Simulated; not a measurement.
# HfGeW4: one candidate of a structure search, part 2 of 3

Aim: relax a trial structure of HfGeW4 and see where it ends.

DFT PBE, scalar-relativistic, plane waves, PAW.

## (3) Coarse relaxation

Edit input.yaml of step 2 so:

```diff
@@ -25 +25,6 @@
   eigenvalues: true
+relax:
+  adjacent_minimum: "off"
+  f_tol: 0.04
+  max_steps: 70
+  cell: { stress_tol: 0.4 }
```

On the command line:

```console
$ dft run input.yaml --threads 1 --pin off --max-ram 2560MiB --backend cpu --events-out ev --progress --plain --runs-dir out
```

What it wrote:

```text
Warning: RAYON_NUM_THREADS=1 ignored (pool sized by the plan → 1); use --threads N
Engine: dft, x86_64-unknown-linux-gnu
Pseudopotentials: kind: paw
Pseudopotential: Hf, paw, valence charge 26, recommended cutoff 420 eV (normal), Hf.paw
Pseudopotential: Ge, paw, valence charge 14, recommended cutoff 420 eV (normal), Ge.paw
Pseudopotential: W, paw, valence charge 14, recommended cutoff 420 eV (normal), W.paw
Functional definition: PBE
  parameter kappa = 0.804
  parameter beta = 0.06672455060314922
  exchange = pbe_x(kappa = kappa, mu = beta*pi^2/3)
  correlation = pbe_c(beta = beta)
Crystal: 6 atoms, lattice volume = 137.103 Å³
Basis set: ecut = 420 eV, 2733 PW (Γ), exchange–correlation on 80×80×80 points (8 copies of the dense FFT grid, shifted against one another)
Bands: 58, of which v1, the nominal top of the filled ones, is band 48 counted from 1 (47 counted from 0)
Symmetry: 24 space group operations
Space group: F-43m (ITA 216), of the structure as read, at distance tolerance 5.2e-5 Å
k-points: 8 of 64 (time reversal used)
Non-local potential: Hf, projectors of the file, l = 0: 3, l = 1: 2, l = 2: 2, l = 3: 3
Non-local potential: Ge, projectors of the file, l = 0: 2, l = 1: 2, l = 2: 3, l = 3: 1
Non-local potential: W, projectors of the file, l = 0: 3, l = 1: 2, l = 2: 2, l = 3: 1
PAW form: soft (Blöchl's): semilocal exchange-correlation on the pseudo side does not see the compensation charge
PAW one-centre angular grid: Hf, 590 points (default); XC on 64 Gauss nodes
PAW one-centre angular grid: Ge, 590 points (default); XC on 64 Gauss nodes
PAW one-centre angular grid: W, 590 points (default); XC on 64 Gauss nodes
Initial density: superposition of atomic densities (neutral atoms: chi_scale 0, normalization atom), corrected by the library's trained network
Initial wavefunctions: pseudopotential atomic-orbital guess
Functional: x = pbe(κ = 0.804, μ = 0.2195149727645171), c = pbe(β = 0.06672455060314922)
SCF iter   1: F=—  HF=-61550.438218 eV  |F-HF|=—  |Δ(HF+E_count)|=         —  Δρ=4.76e-3  dr2=4.40e-2  ethr=1.77e-3  ⟨swp⟩=4.1  Hψ=1706  notcnv=0
preconditioner: auto → Kerker (q_TF=auto, 2.571 Å⁻¹)  [metal: Δε(μ)=0.023 eV  Ē_g=7.180 eV  σ=0.100 eV  W_gap=0.13  n_scr=50 (ndim 8)  ℏωp=21.5 eV  f_vac=0.000  D(μ)=4.95/eV (n_scr^D=50)]
SCF iter   2: F=—  HF=-61550.432019 eV  |F-HF|=—  |Δ(HF+E_count)|=   6.20e-3  Δρ=2.84e-3  dr2=1.48e-2  ethr=4.58e-5  ⟨swp⟩=1.0  Hψ=536  notcnv=0
SCF iter   3: F=—  HF=-61550.429445 eV  |F-HF|=—  |Δ(HF+E_count)|=   2.57e-3  Δρ=4.94e-4  dr2=4.14e-4  ethr=1.54e-5  ⟨swp⟩=2.0  Hψ=632  notcnv=0
SCF iter   4: F=—  HF=-61550.429034 eV  |F-HF|=—  |Δ(HF+E_count)|=   4.10e-4  Δρ=2.81e-4  dr2=1.55e-4  ethr=4.31e-7  ⟨swp⟩=2.0  Hψ=803  notcnv=0
SCF iter   5: F=—  HF=-61550.429008 eV  |F-HF|=—  |Δ(HF+E_count)|=   2.63e-5  Δρ=7.44e-5  dr2=7.96e-6  ethr=1.62e-7  ⟨swp⟩=2.0  Hψ=675  notcnv=0
SCF iter   6: F=—  HF=-61550.428991 eV  |F-HF|=—  |Δ(HF+E_count)|=   1.70e-5  Δρ=3.39e-5  dr2=1.66e-6  ethr=8.29e-9  ⟨swp⟩=2.0  Hψ=802  notcnv=0
SCF iter   7: F=—  HF=-61550.428991 eV  |F-HF|=—  |Δ(HF+E_count)|=   1.52e-7  Δρ=1.26e-5  dr2=3.06e-7  ethr=1.73e-9  ⟨swp⟩=2.0  Hψ=800  notcnv=0
SCF iter   8: F=-61550.428991 eV  HF=-61550.428991 eV  |F-HF|=1.14e-8  |Δ(HF+E_count)|=   1.73e-8  Δρ=2.76e-6  dr2=1.77e-8  ethr=1.04e-10  ⟨swp⟩=8.8  Hψ=1623  notcnv=0
SCF 1 converged in 8 iterations: F = -61550.428991 eV  dr2 = 1.77e-8
relax step   1: F+E_penalty+E_count = -61550.42899085 eV  Δ(F+E_penalty+E_count) = +0.000e0 eV  max|allowed force component| = 8.157e-3 eV/Å  Δτ_max = 0.0000 Å  P = -29.532 GPa  Ω = 137.103 Å³  (8 SCF iters, dr2 threshold 1.00e-7 eV, accepted)
Crystal: 6 atoms, lattice volume = 118.014 Å³
Basis set: ecut = 420 eV, 2277 PW (Γ), exchange–correlation on 80×80×80 points (8 copies of the dense FFT grid, shifted against one another)
Initial density: handed on by an earlier stage of this run
Initial wavefunctions: those handed on with the density
iter 1 solved again at ethr=8.97e-4 eV; its pass at ethr=3.10e-3 eV (dr2=8.62e-1 eV) is discarded
SCF iter   1: F=—  HF=-61553.419565 eV  |F-HF|=—  |Δ(HF+E_count)|=         —  Δρ=1.58e-2  dr2=8.66e-1  ethr=8.97e-4  ⟨swp⟩=1.1  Hψ=2412  notcnv=0
preconditioner: auto → Resta (q_TF=auto, 2.636 Å⁻¹)  ε∞=6.3  [insulator: Δε(μ)=0.151 eV  Ē_g=11.080 eV  σ=0.100 eV  W_gap=0.55  n_scr=26 (ndim 8)  ℏωp=25.6 eV  f_vac=0.000  D(μ)=5.21/eV (n_scr^D=58)  ε∞_Penn≈6.3]
SCF iter   2: F=—  HF=-61553.296530 eV  |F-HF|=—  |Δ(HF+E_count)|=   1.23e-1  Δρ=7.18e-3  dr2=1.54e-1  ethr=8.97e-4  ⟨swp⟩=2.2  Hψ=659  notcnv=0  defer=1
preconditioner: auto → Kerker (q_TF=auto, 2.636 Å⁻¹)  [metal: Δε(μ)=0.103 eV  Ē_g=11.015 eV  σ=0.100 eV  W_gap=0.48  n_scr=26 (ndim 8)  ℏωp=25.6 eV  f_vac=0.000  D(μ)=5.39/eV (n_scr^D=58)]
SCF iter   3: F=—  HF=-61553.269088 eV  |F-HF|=—  |Δ(HF+E_count)|=   2.74e-2  Δρ=1.86e-3  dr2=7.96e-3  ethr=1.61e-4  ⟨swp⟩=2.0  Hψ=672  notcnv=0  defer=1
SCF iter   4: F=—  HF=-61553.264096 eV  |F-HF|=—  |Δ(HF+E_count)|=   4.99e-3  Δρ=9.90e-4  dr2=1.09e-3  ethr=8.29e-6  ⟨swp⟩=2.0  Hψ=826  notcnv=0  defer=1
SCF iter   5: F=—  HF=-61553.264341 eV  |F-HF|=—  |Δ(HF+E_count)|=   2.44e-4  Δρ=3.39e-4  dr2=3.51e-4  ethr=1.13e-6  ⟨swp⟩=2.0  Hψ=806  notcnv=0  defer=1
SCF iter   6: F=—  HF=-61553.264271 eV  |F-HF|=—  |Δ(HF+E_count)|=   7.00e-5  Δρ=9.67e-5  dr2=3.07e-5  ethr=3.65e-7  ⟨swp⟩=2.0  Hψ=681  notcnv=0  defer=3
SCF iter   7: F=—  HF=-61553.264264 eV  |F-HF|=—  |Δ(HF+E_count)|=   6.68e-6  Δρ=3.89e-5  dr2=3.11e-6  ethr=3.19e-8  ⟨swp⟩=2.0  Hψ=805  notcnv=0  defer=3
SCF iter   8: F=—  HF=-61553.264264 eV  |F-HF|=—  |Δ(HF+E_count)|=   8.46e-8  Δρ=1.45e-5  dr2=7.19e-7  ethr=6.25e-10  ⟨swp⟩=8.1  Hψ=1980  notcnv=0
SCF iter   9: F=-61553.264264 eV  HF=-61553.264264 eV  |F-HF|=7.84e-9  |Δ(HF+E_count)|=   1.77e-7  Δρ=2.25e-6  dr2=7.23e-9  ethr=6.25e-10  ⟨swp⟩=4.1  Hψ=1429  notcnv=0
SCF 2 converged in 9 iterations: F = -61553.264264 eV  dr2 = 7.23e-9
relax step   2: F+E_penalty+E_count = -61553.26426377 eV  Δ(F+E_penalty+E_count) = -2.835e0 eV  max|allowed force component| = 2.716e-2 eV/Å  Δτ_max = 0.0005 Å  P = -15.800 GPa  Ω = 118.014 Å³  energy of the carried Pulay correction = +4.503e-3 eV  (9 SCF iters, dr2 threshold 6.00e-7 eV, accepted)
Crystal: 6 atoms, lattice volume = 101.788 Å³
Basis set: ecut = 420 eV, 1989 PW (Γ), exchange–correlation on 80×80×80 points (8 copies of the dense FFT grid, shifted against one another)
iter 1 solved again at ethr=6.80e-4 eV; its pass at ethr=3.10e-3 eV (dr2=6.53e-1 eV) is discarded
SCF iter   1: F=—  HF=-61553.767129 eV  |F-HF|=—  |Δ(HF+E_count)|=         —  Δρ=1.51e-2  dr2=6.55e-1  ethr=6.80e-4  ⟨swp⟩=1.0  Hψ=2333  notcnv=0
preconditioner: auto → Kerker (q_TF=auto, 2.702 Å⁻¹)  [metal: Δε(μ)=0.078 eV  Ē_g=11.521 eV  σ=0.100 eV  W_gap=0.42  n_scr=26 (ndim 8)  ℏωp=27.5 eV  f_vac=0.000  D(μ)=4.26/eV (n_scr^D=26)]
SCF iter   2: F=—  HF=-61553.681230 eV  |F-HF|=—  |Δ(HF+E_count)|=   8.59e-2  Δρ=8.66e-3  dr2=2.15e-1  ethr=6.80e-4  ⟨swp⟩=2.0  Hψ=551  notcnv=0
preconditioner: auto → Resta (q_TF=auto, 2.702 Å⁻¹)  ε∞=6.8  [insulator: Δε(μ)=0.335 eV  Ē_g=11.471 eV  σ=0.100 eV  W_gap=0.56  n_scr=26 (ndim 8)  ℏωp=27.5 eV  f_vac=0.000  D(μ)=4.67/eV (n_scr^D=50)  ε∞_Penn≈6.8]
SCF iter   3: F=—  HF=-61553.644484 eV  |F-HF|=—  |Δ(HF+E_count)|=   3.67e-2  Δρ=2.68e-3  dr2=1.25e-2  ethr=2.23e-4  ⟨swp⟩=2.0  Hψ=728  notcnv=0
SCF iter   4: F=—  HF=-61553.630246 eV  |F-HF|=—  |Δ(HF+E_count)|=   1.42e-2  Δρ=8.86e-4  dr2=1.14e-3  ethr=1.30e-5  ⟨swp⟩=2.5  Hψ=842  notcnv=0
SCF iter   5: F=—  HF=-61553.630637 eV  |F-HF|=—  |Δ(HF+E_count)|=   3.90e-4  Δρ=3.94e-4  dr2=1.98e-4  ethr=1.19e-6  ⟨swp⟩=2.0  Hψ=813  notcnv=0
SCF iter   6: F=—  HF=-61553.630573 eV  |F-HF|=—  |Δ(HF+E_count)|=   6.33e-5  Δρ=1.20e-4  dr2=1.79e-5  ethr=2.06e-7  ⟨swp⟩=2.0  Hψ=682  notcnv=0
SCF iter   7: F=—  HF=-61553.630563 eV  |F-HF|=—  |Δ(HF+E_count)|=   1.01e-5  Δρ=3.40e-5  dr2=1.59e-6  ethr=1.86e-8  ⟨swp⟩=2.0  Hψ=812  notcnv=0
SCF iter   8: F=-61553.630564 eV  HF=-61553.630564 eV  |F-HF|=6.74e-8  |Δ(HF+E_count)|=   5.37e-7  Δρ=1.11e-5  dr2=7.43e-8  ethr=6.25e-10  ⟨swp⟩=6.9  Hψ=1909  notcnv=0
SCF 3 converged in 8 iterations: F = -61553.630564 eV  dr2 = 7.43e-8
relax step   3: F+E_penalty+E_count = -61553.63056370 eV  Δ(F+E_penalty+E_count) = -3.663e-1 eV  max|allowed force component| = 1.219e-2 eV/Å  Δτ_max = 0.0025 Å  P = +12.347 GPa  Ω = 101.788 Å³  energy of the carried Pulay correction = +8.899e-3 eV  (8 SCF iters, dr2 threshold 6.00e-7 eV, accepted)
Crystal: 6 atoms, lattice volume = 108.320 Å³
Basis set: ecut = 420 eV, 2085 PW (Γ), exchange–correlation on 80×80×80 points (8 copies of the dense FFT grid, shifted against one another)
iter 1 solved again at ethr=1.16e-4 eV; its pass at ethr=3.10e-3 eV (dr2=1.11e-1 eV) is discarded
SCF iter   1: F=—  HF=-61553.858038 eV  |F-HF|=—  |Δ(HF+E_count)|=         —  Δρ=5.90e-3  dr2=1.11e-1  ethr=1.16e-4  ⟨swp⟩=1.1  Hψ=2410  notcnv=0
preconditioner: auto → Resta (q_TF=auto, 2.674 Å⁻¹)  ε∞=6.7  [insulator: Δε(μ)=0.180 eV  Ē_g=11.225 eV  σ=0.100 eV  W_gap=0.52  n_scr=26 (ndim 8)  ℏωp=26.7 eV  f_vac=0.000  D(μ)=4.23/eV (n_scr^D=26)  ε∞_Penn≈6.7]
SCF iter   2: F=—  HF=-61553.838208 eV  |F-HF|=—  |Δ(HF+E_count)|=   1.98e-2  Δρ=2.94e-3  dr2=2.49e-2  ethr=1.16e-4  ⟨swp⟩=2.0  Hψ=537  notcnv=0
SCF iter   3: F=—  HF=-61553.832666 eV  |F-HF|=—  |Δ(HF+E_count)|=   5.54e-3  Δρ=6.34e-4  dr2=6.02e-4  ethr=2.59e-5  ⟨swp⟩=2.0  Hψ=648  notcnv=0
SCF iter   4: F=—  HF=-61553.831713 eV  |F-HF|=—  |Δ(HF+E_count)|=   9.53e-4  Δρ=3.18e-4  dr2=1.20e-4  ethr=6.27e-7  ⟨swp⟩=2.0  Hψ=816  notcnv=0
SCF iter   5: F=—  HF=-61553.831743 eV  |F-HF|=—  |Δ(HF+E_count)|=   3.01e-5  Δρ=8.97e-5  dr2=9.29e-6  ethr=1.25e-7  ⟨swp⟩=2.0  Hψ=817  notcnv=0
SCF iter   6: F=—  HF=-61553.831734 eV  |F-HF|=—  |Δ(HF+E_count)|=   8.97e-6  Δρ=3.50e-5  dr2=9.45e-7  ethr=9.67e-9  ⟨swp⟩=2.0  Hψ=708  notcnv=0
SCF iter   7: F=-61553.831734 eV  HF=-61553.831734 eV  |F-HF|=1.81e-8  |Δ(HF+E_count)|=   4.80e-7  Δρ=8.75e-6  dr2=7.12e-8  ethr=6.25e-10  ⟨swp⟩=6.2  Hψ=1880  notcnv=0
SCF 4 converged in 7 iterations: F = -61553.831734 eV  dr2 = 7.12e-8
relax step   4: F+E_penalty+E_count = -61553.83173353 eV  Δ(F+E_penalty+E_count) = -2.012e-1 eV  max|allowed force component| = 9.561e-3 eV/Å  Δτ_max = 0.0009 Å  P = -1.697 GPa  Ω = 108.320 Å³  energy of the carried Pulay correction = +7.059e-3 eV  (7 SCF iters, dr2 threshold 6.00e-7 eV, accepted)
Crystal: 6 atoms, lattice volume = 107.487 Å³
iter 1 solved again at ethr=1.77e-6 eV; its pass at ethr=3.10e-3 eV (dr2=1.70e-3 eV) is discarded
SCF iter   1: F=—  HF=-61553.837124 eV  |F-HF|=—  |Δ(HF+E_count)|=         —  Δρ=7.30e-4  dr2=1.63e-3  ethr=1.77e-6  ⟨swp⟩=2.0  Hψ=1938  notcnv=0
preconditioner: auto → Resta (q_TF=auto, 2.677 Å⁻¹)  ε∞=6.6  [insulator: Δε(μ)=0.260 eV  Ē_g=11.280 eV  σ=0.100 eV  W_gap=0.52  n_scr=26 (ndim 8)  ℏωp=26.8 eV  f_vac=0.000  D(μ)=4.28/eV (n_scr^D=26)  ε∞_Penn≈6.6]
SCF iter   2: F=—  HF=-61553.836843 eV  |F-HF|=—  |Δ(HF+E_count)|=   2.81e-4  Δρ=3.57e-4  dr2=3.49e-4  ethr=1.70e-6  ⟨swp⟩=2.0  Hψ=523  notcnv=0
SCF iter   3: F=—  HF=-61553.836775 eV  |F-HF|=—  |Δ(HF+E_count)|=   6.83e-5  Δρ=8.71e-5  dr2=1.31e-5  ethr=3.63e-7  ⟨swp⟩=2.0  Hψ=646  notcnv=0
SCF iter   4: F=—  HF=-61553.836759 eV  |F-HF|=—  |Δ(HF+E_count)|=   1.57e-5  Δρ=3.84e-5  dr2=1.45e-6  ethr=1.37e-8  ⟨swp⟩=2.0  Hψ=814  notcnv=0
iter 5 did not close the SCF: its close was put off for the readings that it lacked (scf_convergence_deferred on its scf_iter line)
SCF iter   5: F=-61553.836760 eV  HF=-61553.836760 eV  |F-HF|=2.03e-7  |Δ(HF+E_count)|=   6.86e-7  Δρ=9.56e-6  dr2=9.59e-8  ethr=1.51e-9  ⟨swp⟩=2.0  Hψ=817  notcnv=0
SCF iter   6: F=-61553.836760 eV  HF=-61553.836760 eV  |F-HF|=2.40e-8  |Δ(HF+E_count)|=   7.73e-8  Δρ=3.56e-6  dr2=6.95e-9  ethr=9.99e-11  ⟨swp⟩=2.2  Hψ=1446  notcnv=0
SCF 5 converged in 6 iterations: F = -61553.836760 eV  dr2 = 6.95e-9
relax step   5: F+E_penalty+E_count = -61553.83675996 eV  Δ(F+E_penalty+E_count) = -5.026e-3 eV  max|allowed force component| = 2.683e-3 eV/Å  Δτ_max = 0.0003 Å  P = -0.133 GPa  Ω = 107.487 Å³  energy of the carried Pulay correction = +7.289e-3 eV  (6 SCF iters, dr2 threshold 6.00e-7 eV, accepted)
Basis set: ecut = 420 eV, 2085 PW (Γ), exchange–correlation on 72×72×72 points (8 copies of the dense FFT grid, shifted against one another)
Initial wavefunctions: pseudopotential atomic-orbital guess (no wavefunctions were taken with the density)
iter 1 solved again at ethr=2.76e-8 eV; its pass at ethr=3.10e-3 eV (dr2=2.65e-5 eV) is discarded
SCF iter   1: F=—  HF=-61553.830570 eV  |F-HF|=—  |Δ(HF+E_count)|=         —  Δρ=4.01e-4  dr2=2.35e-5  ethr=2.76e-8  ⟨swp⟩=3.1  Hψ=2892  notcnv=0
preconditioner: auto → Resta (q_TF=auto, 2.677 Å⁻¹)  ε∞=6.6  [insulator: Δε(μ)=0.253 eV  Ē_g=11.276 eV  σ=0.100 eV  W_gap=0.52  n_scr=26 (ndim 8)  ℏωp=26.8 eV  f_vac=0.000  D(μ)=4.26/eV (n_scr^D=26)  ε∞_Penn≈6.6]
SCF iter   2: F=—  HF=-61553.830563 eV  |F-HF|=—  |Δ(HF+E_count)|=   6.94e-6  Δρ=2.27e-4  dr2=1.16e-5  ethr=2.44e-8  ⟨swp⟩=2.0  Hψ=736  notcnv=0
SCF iter   3: F=—  HF=-61553.830561 eV  |F-HF|=—  |Δ(HF+E_count)|=   2.39e-6  Δρ=1.10e-4  dr2=2.21e-6  ethr=1.20e-8  ⟨swp⟩=2.0  Hψ=708  notcnv=0
SCF iter   4: F=—  HF=-61553.830560 eV  |F-HF|=—  |Δ(HF+E_count)|=   4.26e-7  Δρ=8.96e-6  dr2=2.84e-8  ethr=2.30e-9  ⟨swp⟩=3.0  Hψ=888  notcnv=0
SCF iter   5: F=—  HF=-61553.830560 eV  |F-HF|=—  |Δ(HF+E_count)|=   3.53e-8  Δρ=5.00e-6  dr2=1.32e-8  ethr=2.96e-11  ⟨swp⟩=2.0  Hψ=814  notcnv=0
SCF iter   6: F=-61553.830560 eV  HF=-61553.830560 eV  |F-HF|=2.47e-10  |Δ(HF+E_count)|=   3.56e-9  Δρ=8.44e-7  dr2=4.30e-10  ethr=4.00e-12  ⟨swp⟩=2.4  Hψ=1688  notcnv=0
SCF 6 converged in 6 iterations: F = -61553.830560 eV  dr2 = 4.30e-10
relax step   6: F+E_penalty+E_count = -61553.83056034 eV  Δ(F+E_penalty+E_count) = +6.200e-3 eV  max|allowed force component| = 2.683e-3 eV/Å  Δτ_max = 0.0000 Å  P = -0.149 GPa  Ω = 107.487 Å³  stress off target by 1.49e-1 GPa  SCF on the basis re-selected at this cell (its energy is not comparable with the rows above)  (6 SCF iters)
basis re-selected at this cell: Δ(F+E_penalty+E_count) = +6.200e-3 eV, ΔP = -0.016 GPa vs the last step (what re-selecting the basis moved, of the pressure what is left beyond the Pulay correction that the steps carried, after the strain that the cell walked since its last selection, with what the two solves' SCF thresholds leave and, on support functions, any second-order correction that the steps lacked; it is no measure of the basis error at this ecutwfc). The dense FFT grid was sized anew with the basis: this SCF ran on 36×36×36 points, the steps before it on 40×40×40, so part of this shift can come from that change (see relax.cell in the input reference). This SCF's stress stands 1.49e-1 GPa from its target on what of the cell is left free (relax.cell.stress_tol is 4.00e-1 GPa) and its largest allowed force component is 2.68e-3 eV/Å (relax.f_tol is 4.00e-2 eV/Å): within both
SCF converged after 6 iterations
Free energy (F): -61553.830560 eV
Harris-Foulkes:  -61553.830560 eV  (|F-HF|=2.47e-10)
Internal energy: -61553.809278 eV  (E = F + TS)
E sigma→0 (E₀):  -61553.819919 eV
Entropy (-TS):   -0.021282 eV (-3.547 meV/atom)
Fermi energy:    19.036549 eV
--- Per-component energies (eV) ---
  E_band       = -479.787790
  E_kinetic    = 2331.063411
  E_local      = -10192.963285  (includes V_loc(G=0)·N_el)
  E_nonlocal   = -819.919032
  E_hartree    = 4436.656166
  E_xc         = -1440.385419
  E_vxc        = -1282.262138  (∫ρ·V_xc dr)
  E_paw        = -43197.747268  (= ΣΔE_a)
  E_vpaw       = 610.982105  (= ΣTr[D̂ρ^β])
  E_aug_tail   = 0.000082  (compensation charges beyond the density's cutoff)
  E_ewald      = -12670.513934
  E_smearing   = -0.021282  (= −TS)
  E_closure    = -0.000000  (closes the sum)
  Σ components = -61553.830560   (vs F -61553.830560, Δ=0.00e0)
--- Forces (eV/Å), atoms counted from 1 ---
  atom   1  Hf     0.00000000    -0.00000000    -0.00000000
  atom   2  Ge    -0.00000000     0.00000000     0.00000000
  atom   3  W     -0.00268285     0.00268285    -0.00268285
  atom   4  W      0.00268285     0.00268285     0.00268285
  atom   5  W      0.00268285    -0.00268285    -0.00268285
  atom   6  W     -0.00268285    -0.00268285     0.00268285
  max |Σ_I F_I| component: 1.29e-16 eV/Å
--- Stress (GPa, compression-positive) ---
       -0.148979       0.000000       0.000000
        0.000000      -0.148979       0.000000
        0.000000       0.000000      -0.148979
  P = ⅓ Tr σ = -0.1490 GPa (-1.490 kbar)
--- Band table (eV; the first three rows and the last of 8) ---
  k-point 0: bands = ["-54.5753", "-54.4101", "-54.4101", "-54.4101", "-42.5583", "-19.9222", "-19.2137", "-19.2137", "-19.2137", "-18.9957", "-18.9957", "-18.3816", "-18.3816", "-18.3816", "-18.0991", "-18.0991", "-18.0991", "-11.2112", "-11.2112", "-11.2112", "-5.6548", "-5.6548", "-5.6548", "-5.6545", "-5.6545", "7.4538", "7.4648", "7.4648", "7.4648", "7.4684", "7.4684", "7.4684", "8.8843", "12.2003", "14.5782", "14.5782", "14.5782", "14.8036", "14.8036", "14.8036", "16.4468", "16.4468", "16.6643", "18.7214", "18.7214", "18.7214", "19.4393", "19.4393", "21.0658", "21.0658", "21.0658", "21.4408", "21.4408", "21.4408", "21.9361", "21.9361", "22.5055", "24.3865"]
  k-point 1: bands = ["-54.5582", "-54.4276", "-54.4101", "-54.4101", "-42.5584", "-19.7801", "-19.1566", "-19.1542", "-19.1542", "-18.9483", "-18.9483", "-18.4753", "-18.4753", "-18.3815", "-18.3340", "-18.1242", "-18.1242", "-11.2144", "-11.2102", "-11.2102", "-5.6552", "-5.6551", "-5.6551", "-5.6545", "-5.6545", "7.4543", "7.4642", "7.4642", "7.4646", "7.4688", "7.4689", "7.4689", "9.3749", "12.4213", "13.9963", "14.7901", "14.7901", "14.8750", "15.3545", "15.3545", "16.7604", "16.7604", "17.4872", "17.9869", "17.9869", "18.4941", "19.0327", "19.0327", "20.2491", "21.0835", "21.0835", "21.2734", "21.3055", "21.3864", "21.3864", "22.1541", "22.1541", "23.2469"]
  k-point 2: bands = ["-54.5344", "-54.4518", "-54.4101", "-54.4101", "-42.5584", "-19.6274", "-19.1126", "-19.1126", "-18.8941", "-18.7846", "-18.7625", "-18.7625", "-18.6978", "-18.6978", "-18.3814", "-18.1411", "-18.1411", "-11.2176", "-11.2092", "-11.2092", "-5.6557", "-5.6550", "-5.6550", "-5.6549", "-5.6549", "7.4549", "7.4636", "7.4636", "7.4644", "7.4691", "7.4694", "7.4694", "10.0103", "12.2414", "13.9982", "15.1168", "15.1168", "15.4020", "15.9783", "15.9783", "17.1510", "17.1510", "17.4763", "17.6413", "17.6998", "17.6998", "18.2222", "18.2222", "19.2860", "20.8368", "20.8368", "21.0904", "21.1788", "21.3435", "21.3435", "21.9419", "21.9419", "22.1802"]
  k-point 7: bands = ["-54.4941", "-54.4924", "-54.4101", "-54.4101", "-42.5585", "-19.2812", "-19.2762", "-19.0103", "-19.0070", "-18.7731", "-18.7689", "-18.7625", "-18.7568", "-18.5089", "-18.5089", "-18.2508", "-18.2507", "-11.2151", "-11.2109", "-11.2103", "-5.6554", "-5.6554", "-5.6553", "-5.6551", "-5.6549", "7.4556", "7.4631", "7.4634", "7.4640", "7.4683", "7.4698", "7.4700", "10.2503", "13.5645", "13.9313", "14.2937", "15.7239", "15.9393", "15.9810", "16.4037", "16.4649", "16.5123", "17.0579", "17.1572", "17.7130", "18.0663", "18.0827", "18.8856", "18.9407", "19.5104", "19.6290", "19.7223", "21.1818", "22.1943", "22.3200", "22.5546", "22.6204", "22.6259"]
--- Relaxed structure (5 steps of the walk, 5 accepted, 1 SCFs on fresh bases) ---
  F+E_penalty+E_count = -61553.83056034 eV   max|allowed force component| = 2.683e-3 eV/Å   (the final SCF, on the basis selected at the relaxed cell)
  cell:  # Å, volume = 107.4868 Å³
    - [3.7833137344249765e-33, 3.7737661585893787, 3.7737661585893787]
    - [3.7737661585893787, 8.923270272608402e-33, 3.7737661585893787]
    - [3.7737661585893787, 3.7737661585893787, -6.241830740297084e-34]
  atoms:
    - { symbol: Hf, position: [-3.701516087127204e-17, -3.7001915188697585e-17, -3.70085380299848e-17] }
    - { symbol: Ge, position: [0.75, 0.75, 0.75] }
    - { symbol: W, position: [0.3750822414880027, 0.8747532755359919, 0.37508224148800273] }
    - { symbol: W, position: [0.3750822414880027, 0.3750822414880027, 0.3750822414880027] }
    - { symbol: W, position: [0.8747532755359919, 0.3750822414880027, 0.37508224148800273] }
    - { symbol: W, position: [0.3750822414880027, 0.3750822414880027, 0.8747532755359919] }
```

It took 78 s on 1 thread of Intel Xeon at 2.50GHz (Skylake/Cascade Lake), shared host; peak memory 0.44 GiB.

Step by step:

```
step  energy from step 1 (eV/cell)  largest force component (eV/Å)  pressure (GPa)  volume (Å³)
   1                        0.0000                          0.0082          -29.53       137.10
   2                       -2.8353                          0.0272          -15.80       118.01
   3                       -3.2016                          0.0122           12.35       101.79
   4                       -3.4027                          0.0096           -1.70       108.32
   5                       -3.4078                          0.0027           -0.13       107.49
   6                       -3.4016                          0.0027           -0.15       107.49
```

Step 1 is the start. Step 6 repeats the geometry before it on a plane-wave basis chosen anew for that cell, so its energy need not be comparable with the rows above.

Lengths and angles in the start's conventional setting:

|  | before | after | change |
| --- | --- | --- | --- |
| a (Å) | 8.185 | 7.548 | -7.8 % |
| b (Å) | 8.185 | 7.548 | -7.8 % |
| c (Å) | 8.185 | 7.548 | -7.8 % |
| volume (Å³/atom) | 22.85 | 17.91 | -21.6 % |
| shortest distance (Å) | 2.894 | 2.667 | -7.8 % |
| space group (0.01 Å) | F-43m | F-43m | same |

Forces and stress were held to the start's 24 operations: a distortion of lower symmetry was not tested.

[end of part 2 of 3]
